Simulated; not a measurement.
# KCaF3: freezing in a mode, part 3 of 4

Aim: for KCaF3, freeze in mode 11 at growing amplitude.

DFT PBE, scalar-relativistic, plane waves, PAW. Earlier steps stand in the parts before.

## (15) Variant: ecutwfc 40.4 Ry, n_extra_bands 32

input.yaml

```yaml
crystal:
  lattice:
    - [4.4780305523, 0.0, 0.0]
    - [0.0, 4.4780305523, 0.0]
    - [0.0, 0.0, 8.9560611045]
  atoms:
    - { symbol: K, position: [0.5, 0.4999982829, 0.25] }
    - { symbol: K, position: [0.5, 0.4999982829, 0.75] }
    - { symbol: Ca, position: [0.0, 1.1274e-06, 0.0] }
    - { symbol: Ca, position: [0.0, 1.1274e-06, 0.5] }
    - { symbol: F, position: [0.0, 0.5000008352, 0.5] }
    - { symbol: F, position: [0.0, 0.5000008352, 0.0] }
    - { symbol: F, position: [0.0, -0.016748114, 0.25] }
    - { symbol: F, position: [0.0, -0.016748114, 0.75] }
    - { symbol: F, position: [0.5, 0.0167484342, 0.5] }
    - { symbol: F, position: [0.5, 0.0167484342, 0.0] }
basis:
  ecutwfc: "40.4 Ry"
kpoints:
  mp_grid: { grid: [6, 6, 4] }
hamiltonian:
  xc: pbe
scf:
  occupations: { method: gaussian, width: 0.05 }
  n_extra_bands: 32
output:
  forces: true
  eigenvalues: true
  stress: true
```

On the command line:

```bash
$ dft run input.yaml --threads 2 --pin off --max-ram 5120MiB --backend cpu --events-out ev --progress --plain --runs-dir out
```

Standard output:

```text
Warning: RAYON_NUM_THREADS=2 ignored (pool sized by the plan → 2); use --threads N
scf.n_extra_bands = 32 over 40 filled bands (N_el = 80.0): the run solves 72 bands
Engine: dft, aarch64-unknown-linux-gnu
Pseudopotentials: kind: paw
Pseudopotential: K, paw, valence charge 9, recommended cutoff 420 eV (normal), K.paw
Pseudopotential: Ca, paw, valence charge 10, recommended cutoff 420 eV (normal), Ca.paw
Pseudopotential: F, paw, valence charge 7, recommended cutoff 420 eV (normal), F.paw
Functional definition: PBE
  parameter kappa = 0.804
  parameter beta = 0.06672455060314922
  exchange = pbe_x(kappa = kappa, mu = beta*pi^2/3)
  correlation = pbe_c(beta = beta)
Crystal: 10 atoms, lattice volume = 179.594 Å³
Basis set: ecut = 549.6700021689576 eV, 5267 PW (Γ), exchange–correlation on 72×72×144 points (8 copies of the dense FFT grid, shifted against one another)
Bands: 72, of which v1, the nominal top of the filled ones, is band 40 counted from 1 (39 counted from 0)
Symmetry: 8 space group operations
Space group: P-4m2 (ITA 115), of the structure as read, at distance tolerance 5.6e-5 Å
k-points: 48 of 144 (time reversal used)
Non-local potential: K, projectors of the file, l = 0: 3, l = 1: 2, l = 2: 2
Non-local potential: Ca, projectors of the file, l = 0: 3, l = 1: 2, l = 2: 2
Non-local potential: F, projectors of the file, l = 0: 2, l = 1: 2, l = 2: 1
PAW form: soft (Blöchl's): semilocal exchange-correlation on the pseudo side does not see the compensation charge
PAW one-centre angular grid: K, 110 points (default); XC on 64 Gauss nodes
PAW one-centre angular grid: Ca, 110 points (default); XC on 64 Gauss nodes
PAW one-centre angular grid: F, 110 points (default); XC on 64 Gauss nodes
Initial density: superposition of atomic densities (neutral atoms: chi_scale 0, normalization atom), corrected by the library's trained network
Initial wavefunctions: pseudopotential atomic-orbital guess
Functional: x = pbe(κ = 0.804, μ = 0.2195149727645171), c = pbe(β = 0.06672455060314922)
SCF iter   1: F=—  HF=-11577.191324 eV  |F-HF|=—  |Δ(HF+E_count)|=         —  Δρ=9.64e-4  dr2=6.23e-4  ethr=1.77e-3  ⟨swp⟩=6.7  Hψ=16905  notcnv=0  defer=414
preconditioner: auto → Resta (q_TF=auto, 2.384 Å⁻¹)  ε∞=2.4  [insulator: Δε(μ)=6.151 eV  Ē_g=19.843 eV  σ=0.050 eV  W_gap=1.00  n_scr=38 (ndim 8)  ℏωp=23.5 eV  f_vac=0.114  D(μ)=0.00/eV (n_scr^D=0)  ε∞_Penn≈2.4]
SCF iter   2: F=—  HF=-11577.193166 eV  |F-HF|=—  |Δ(HF+E_count)|=   1.84e-3  Δρ=7.17e-4  dr2=6.15e-4  ethr=7.79e-7  ⟨swp⟩=2.0  Hψ=5906  notcnv=0  defer=685
SCF iter   3: F=—  HF=-11577.193100 eV  |F-HF|=—  |Δ(HF+E_count)|=   6.51e-5  Δρ=3.25e-4  dr2=1.02e-4  ethr=7.68e-7  ⟨swp⟩=2.0  Hψ=3140  notcnv=0  defer=685
SCF iter   4: F=—  HF=-11577.193254 eV  |F-HF|=—  |Δ(HF+E_count)|=   1.54e-4  Δρ=1.90e-4  dr2=4.32e-5  ethr=1.28e-7  ⟨swp⟩=2.0  Hψ=3798  notcnv=0  defer=685
SCF iter   5: F=—  HF=-11577.192488 eV  |F-HF|=—  |Δ(HF+E_count)|=   7.66e-4  Δρ=9.87e-5  dr2=1.29e-5  ethr=5.40e-8  ⟨swp⟩=2.0  Hψ=4104  notcnv=0  defer=685
SCF iter   6: F=—  HF=-11577.192486 eV  |F-HF|=—  |Δ(HF+E_count)|=   2.40e-6  Δρ=1.89e-5  dr2=5.09e-7  ethr=1.61e-8  ⟨swp⟩=2.0  Hψ=3154  notcnv=0  defer=685
SCF iter   7: F=—  HF=-11577.192486 eV  |F-HF|=—  |Δ(HF+E_count)|=   3.31e-8  Δρ=9.01e-6  dr2=1.25e-7  ethr=6.36e-10  ⟨swp⟩=2.2  Hψ=3103  notcnv=0  defer=685
SCF iter   8: F=-11577.192486 eV  HF=-11577.192486 eV  |F-HF|=1.73e-8  |Δ(HF+E_count)|=   1.15e-8  Δρ=3.99e-6  dr2=2.11e-8  ethr=1.25e-10  ⟨swp⟩=12.3  Hψ=18704  notcnv=0
SCF 1 converged in 8 iterations: F = -11577.192486 eV  dr2 = 2.11e-8
SCF converged after 8 iterations
Free energy (F): -11577.192486 eV
Harris-Foulkes:  -11577.192486 eV  (|F-HF|=1.73e-8)
Internal energy: -11577.192486 eV  (E = F + TS)
E sigma→0 (E₀):  -11577.192486 eV
Fermi energy:    4.259247 eV
--- Per-component energies (eV) ---
  E_band       = -729.971752
  E_kinetic    = 2307.471293
  E_local      = -6484.420853  (includes V_loc(G=0)·N_el)
  E_nonlocal   = 593.015606
  E_hartree    = 2364.691971
  E_xc         = -1029.107531
  E_vxc        = -1292.684704  (∫ρ·V_xc dr)
  E_paw        = -4483.344117  (= ΣΔE_a)
  E_vpaw       = -582.733392  (= ΣTr[D̂ρ^β])
  E_aug_tail   = 0.002758  (compensation charges beyond the density's cutoff)
  E_ewald      = -4845.501613
  E_smearing   = -0.000000  (= −TS)
  E_closure    = 0.000000  (closes the sum)
  Σ components = -11577.192486   (vs F -11577.192486, Δ=0.00e0)
--- Forces (eV/Å), atoms counted from 1 ---
  atom   1  K      0.00000000     0.00000625     0.00000000
  atom   2  K      0.00000000     0.00000625     0.00000000
  atom   3  Ca     0.00000000    -0.00002301     0.00000000
  atom   4  Ca     0.00000000    -0.00002301     0.00000000
  atom   5  F      0.00000000    -0.00000167     0.00000000
  atom   6  F      0.00000000    -0.00000167     0.00000000
  atom   7  F      0.00000000     0.02555030    -0.00000000
  atom   8  F      0.00000000     0.02555030    -0.00000000
  atom   9  F     -0.00000000    -0.02553215     0.00000000
  atom  10  F     -0.00000000    -0.02553215     0.00000000
  max |Σ_I F_I| component: 5.54e-7 eV/Å
--- Stress (GPa, compression-positive) ---
       -0.077491       0.000000       0.000000
       -0.000000      -0.008596       0.000000
        0.000000       0.000000      -0.077442
  P = ⅓ Tr σ = -0.0545 GPa (-0.545 kbar)
--- Band table (eV; the first three rows and the last of 48) ---
  k-point 0: bands = ["-34.3143", "-34.3096", "-25.5192", "-25.5159", "-18.3964", "-18.0129", "-17.9832", "-17.9075", "-17.9009", "-17.9001", "-15.4572", "-15.4572", "-15.4550", "-15.4525", "-15.4514", "-14.7407", "-8.9944", "-8.9751", "-8.9744", "-8.9744", "-8.9678", "-8.9668", "-0.2648", "0.3034", "0.3034", "0.3069", "0.3620", "0.4066", "0.4118", "0.5437", "0.5667", "0.7116", "0.7960", "0.8032", "0.8033", "0.9412", "0.9420", "1.0042", "1.0043", "1.0103", "7.3355", "9.3938", "10.0130", "10.0807", "10.0952", "10.0952", "10.2748", "10.2829", "10.4452", "10.8219", "10.8428", "11.1674", "12.0063", "12.3141", "12.3148", "12.4117", "12.4125", "12.5765", "13.1624", "13.1624", "13.1640", "13.4352", "13.4973", "15.4469", "15.4549", "15.4549", "16.5210", "17.2618", "17.3124", "17.3165", "19.0686", "19.0833"]
  k-point 1: bands = ["-34.3136", "-34.3103", "-25.5187", "-25.5164", "-18.3411", "-18.0507", "-17.9814", "-17.9493", "-17.9020", "-17.9005", "-15.4565", "-15.4554", "-15.4532", "-15.4521", "-15.3390", "-14.8364", "-8.9915", "-8.9774", "-8.9739", "-8.9733", "-8.9688", "-8.9679", "-0.1553", "0.2468", "0.3111", "0.3148", "0.3762", "0.3776", "0.4211", "0.5949", "0.6184", "0.7293", "0.7563", "0.7787", "0.8009", "0.8716", "0.9486", "0.9489", "0.9917", "0.9978", "7.5364", "8.8229", "10.1273", "10.1806", "10.1874", "10.3593", "10.3688", "10.3811", "10.3899", "10.6869", "10.7095", "10.9986", "12.0879", "12.2893", "12.4650", "12.5285", "12.5389", "12.6768", "13.0408", "13.0521", "13.0950", "13.1831", "13.6898", "14.9466", "15.6503", "15.6576", "16.7782", "16.8694", "16.9675", "17.6408", "19.4005", "19.5001"]
  k-point 2: bands = ["-34.3119", "-34.3119", "-25.5176", "-25.5176", "-18.1979", "-18.1979", "-17.9750", "-17.9750", "-17.9013", "-17.9013", "-15.4549", "-15.4549", "-15.4537", "-15.4537", "-15.0775", "-15.0775", "-8.9844", "-8.9844", "-8.9714", "-8.9714", "-8.9706", "-8.9706", "0.0760", "0.0760", "0.3356", "0.3356", "0.3386", "0.3386", "0.6007", "0.6007", "0.6848", "0.6848", "0.7089", "0.7089", "0.7693", "0.7693", "0.9673", "0.9673", "0.9705", "0.9705", "8.0796", "8.0796", "10.2449", "10.2449", "10.4100", "10.4100", "10.4307", "10.4307", "10.4940", "10.4940", "10.6692", "10.6692", "12.2115", "12.2115", "12.7860", "12.7860", "12.8008", "12.8008", "12.8214", "12.8214", "12.8966", "12.8966", "14.1648", "14.1648", "16.1731", "16.1731", "16.1820", "16.1820", "17.5695", "17.5695", "19.5323", "19.5323"]
  k-point 47: bands = ["-34.3024", "-34.3024", "-25.5115", "-25.5115", "-18.3948", "-18.3948", "-18.3947", "-18.3947", "-18.1880", "-18.1880", "-15.0715", "-15.0715", "-14.7368", "-14.7368", "-14.7303", "-14.7303", "-9.0193", "-9.0193", "-9.0179", "-9.0179", "-8.9922", "-8.9922", "-0.4296", "-0.4296", "-0.1562", "-0.1562", "-0.1111", "-0.1111", "0.0962", "0.0962", "0.1158", "0.1158", "0.2627", "0.2627", "1.0001", "1.0001", "1.0082", "1.0082", "1.1780", "1.1780", "10.6511", "10.6511", "10.7651", "10.7651", "10.8037", "10.8037", "10.8234", "10.8234", "11.4207", "11.4207", "11.4422", "11.4422", "12.5171", "12.5171", "13.0660", "13.0660", "13.3322", "13.3322", "13.4616", "13.4616", "13.8117", "13.8117", "13.8189", "13.8189", "13.8882", "13.8882", "15.6493", "15.6493", "16.1870", "16.1870", "17.6660", "17.6660"]
```

Wall time 35 s (2 threads of Arm Neoverse V1, shared host); peak memory 0.95 GiB.

| run | ending | energy change | pressure (GPa) | gap (eV) | force (eV/Å) | cycles | time |
| --- | --- | --- | --- | --- | --- | --- | --- |
| step 14 | converged | 0 | -0.1 | 6.15 | 0.03 | 6 | 17 s |
| variant | converged | -2.9 meV/atom | -0.1 | 6.15 | 0.03 | 8 | 35 s |

Changing the cutoff and band count moves the energy by -2.9 meV/atom. More plane waves (549.67 against 420 eV) lower the energy, so the reference carries about that much basis error. Cost: 8 SCF cycles against 6, 35 s against 17 s.

## (16) x = 0.045 Å

input.yaml

```yaml
crystal:
  lattice:
    - [4.4780305523, 0.0, 0.0]
    - [0.0, 4.4780305523, 0.0]
    - [0.0, 0.0, 8.9560611045]
  atoms:
    - { symbol: K, position: [0.5, 0.4999989697, 0.25] }
    - { symbol: K, position: [0.5, 0.4999989697, 0.75] }
    - { symbol: Ca, position: [0.0, 6.765e-07, 0.0] }
    - { symbol: Ca, position: [0.0, 6.765e-07, 0.5] }
    - { symbol: F, position: [0.0, 0.5000005011, 0.5] }
    - { symbol: F, position: [0.0, 0.5000005011, 0.0] }
    - { symbol: F, position: [0.0, -0.0100488684, 0.25] }
    - { symbol: F, position: [0.0, -0.0100488684, 0.75] }
    - { symbol: F, position: [0.5, 0.0100490605, 0.5] }
    - { symbol: F, position: [0.5, 0.0100490605, 0.0] }
basis:
  ecutwfc: 420
kpoints:
  mp_grid: { grid: [6, 6, 4] }
hamiltonian:
  xc: pbe
scf:
  occupations: { method: gaussian, width: 0.05 }
output:
  forces: true
  stress: true
  eigenvalues: true
```

On the command line:

```bash
$ dft run input.yaml --threads 2 --pin off --max-ram 5120MiB --backend cpu --events-out ev --progress --plain --runs-dir out
```

Standard output, cut to the lines that bear on the results:

```text
[...]
SCF converged after 6 iterations
Free energy (F): -11577.165882 eV
[...]
E sigma→0 (E₀):  -11577.165882 eV
Fermi energy:    4.256869 eV
[...]
--- Forces (eV/Å), atoms counted from 1 ---
  atom   1  K      0.00000000     0.00000511    -0.00000000
  atom   2  K      0.00000000     0.00000511    -0.00000000
  atom   3  Ca     0.00000000    -0.00001811     0.00000000
[...]
  atom   5  F     -0.00000000    -0.00000112     0.00000000
  atom   6  F     -0.00000000    -0.00000112     0.00000000
  atom   7  F      0.00000000     0.01479581     0.00000000
  atom   8  F      0.00000000     0.01479581     0.00000000
[...]
--- Stress (GPa, compression-positive) ---
       -0.055322       0.000000       0.000000
       -0.000000      -0.030511       0.000000
        0.000000       0.000000      -0.055052
  P = ⅓ Tr σ = -0.0470 GPa (-0.470 kbar)
--- Band table (eV; the first three rows and the last of 48) ---
[...]
```

Wall time 18 s (2 threads of Arm Neoverse V1, shared host); peak memory 0.56 GiB.

## (17) Changed: symmetry.detect false, xc pbesol, ecutwfc left out

Edit input.yaml of step 16 so:

```diff
@@ -16,4 +16,3 @@
     - { symbol: F, position: [0.5, 0.0100490605, 0.0] }
-basis:
-  ecutwfc: 420
+  symmetry: { detect: false }
 kpoints:
@@ -21,3 +20,3 @@
 hamiltonian:
-  xc: pbe
+  xc: pbesol
 scf:
@@ -26,3 +25,3 @@
   forces: true
+  eigenvalues: true
   stress: true
-  eigenvalues: true
```

On the command line:

```bash
$ dft run input.yaml --threads 2 --pin off --max-ram 5120MiB --backend cpu --events-out ev --progress --plain --runs-dir out
```

Standard output, cut to the lines that bear on the results:

```text
Warning: RAYON_NUM_THREADS=2 ignored (pool sized by the plan → 2); use --threads N
[...]
[... 4 set-up lines as earlier in the session ...]
Functional definition: PBEsol
[...]
Crystal: 10 atoms, lattice volume = 179.594 Å³
[...]
  atom   5  F      0.00000001    -0.00000236    -0.00000044
  atom   6  F      0.00000001    -0.00000228     0.00000049
  atom   7  F     -0.00000004     0.01527138    -0.00000019
  atom   8  F     -0.00000001     0.01527130     0.00000007
[...]
--- Stress (GPa, compression-positive) ---
       -2.271525      -0.000000      -0.000000
       -0.000000      -2.248726      -0.000000
       -0.000000      -0.000000      -2.271346
  P = ⅓ Tr σ = -2.2639 GPa (-22.639 kbar)
--- Band table (eV; the first three rows and the last of 76) ---
[...]
```

Run time: 33 s. Hardware: 2 threads of Arm Neoverse V1, shared host; peak memory 0.69 GiB.

| run | ending | energy change | pressure (GPa) | gap (eV) | force (eV/Å) | cycles | time |
| --- | --- | --- | --- | --- | --- | --- | --- |
| step 16 | converged | - | 0.0 | 6.15 | 0.01 | 6 | 18 s |
| variant | converged | not comparable | -2.3 | 6.05 | 0.02 | 7 | 33 s |

Total energies don't compare across a change of functional; the pressure goes from 0.0 to -2.3 GPa and the gap on the mesh goes from 6.15 to 6.05 eV. At this fixed cell a lower pressure means that this functional prefers a smaller volume than the reference. Cost: 7 SCF cycles against 6, 33 s against 18 s.

## (18) x = 0.015 Å

input.yaml

```yaml
crystal:
  lattice:
    - [4.4780305523, 0.0, 0.0]
    - [0.0, 4.4780305523, 0.0]
    - [0.0, 0.0, 8.9560611045]
  atoms:
    - { symbol: K, position: [0.5, 0.4999996566, 0.25] }
    - { symbol: K, position: [0.5, 0.4999996566, 0.75] }
    - { symbol: Ca, position: [0.0, 2.255e-07, 0.0] }
    - { symbol: Ca, position: [0.0, 2.255e-07, 0.5] }
    - { symbol: F, position: [0.0, 0.500000167, 0.5] }
    - { symbol: F, position: [0.0, 0.500000167, 0.0] }
    - { symbol: F, position: [0.0, -0.0033496228, 0.25] }
    - { symbol: F, position: [0.0, -0.0033496228, 0.75] }
    - { symbol: F, position: [0.5, 0.0033496868, 0.5] }
    - { symbol: F, position: [0.5, 0.0033496868, 0.0] }
basis:
  ecutwfc: 420
kpoints:
  mp_grid: { grid: [6, 6, 4] }
hamiltonian:
  xc: pbe
scf:
  occupations: { method: gaussian, width: 0.05 }
output:
  forces: true
  stress: true
  eigenvalues: true
```

On the command line:

```bash
$ dft run input.yaml --threads 2 --pin off --max-ram 5120MiB --backend cpu --events-out ev --progress --plain --runs-dir out
```

Standard output, cut to the lines that bear on the results:

```text
[...]
SCF converged after 7 iterations
Free energy (F): -11577.167056 eV
[...]
E sigma→0 (E₀):  -11577.167056 eV
Fermi energy:    4.256170 eV
[...]
--- Forces (eV/Å), atoms counted from 1 ---
  atom   1  K      0.00000000     0.00000147     0.00000000
  atom   2  K      0.00000000     0.00000147     0.00000000
  atom   3  Ca     0.00000000    -0.00000518     0.00000000
[...]
  atom   5  F      0.00000000    -0.00000016     0.00000000
  atom   6  F      0.00000000    -0.00000016     0.00000000
  atom   7  F      0.00000000     0.00485407     0.00000000
  atom   8  F      0.00000000     0.00485407     0.00000000
[...]
--- Stress (GPa, compression-positive) ---
       -0.040365       0.000000       0.000000
       -0.000000      -0.037505       0.000000
        0.000000       0.000000      -0.040075
  P = ⅓ Tr σ = -0.0393 GPa (-0.393 kbar)
--- Band table (eV; the first three rows and the last of 48) ---
[...]
```

Run time: 19 s. Hardware: 2 threads of Arm Neoverse V1, shared host; peak memory 0.56 GiB.

[end of part 3 of 4]
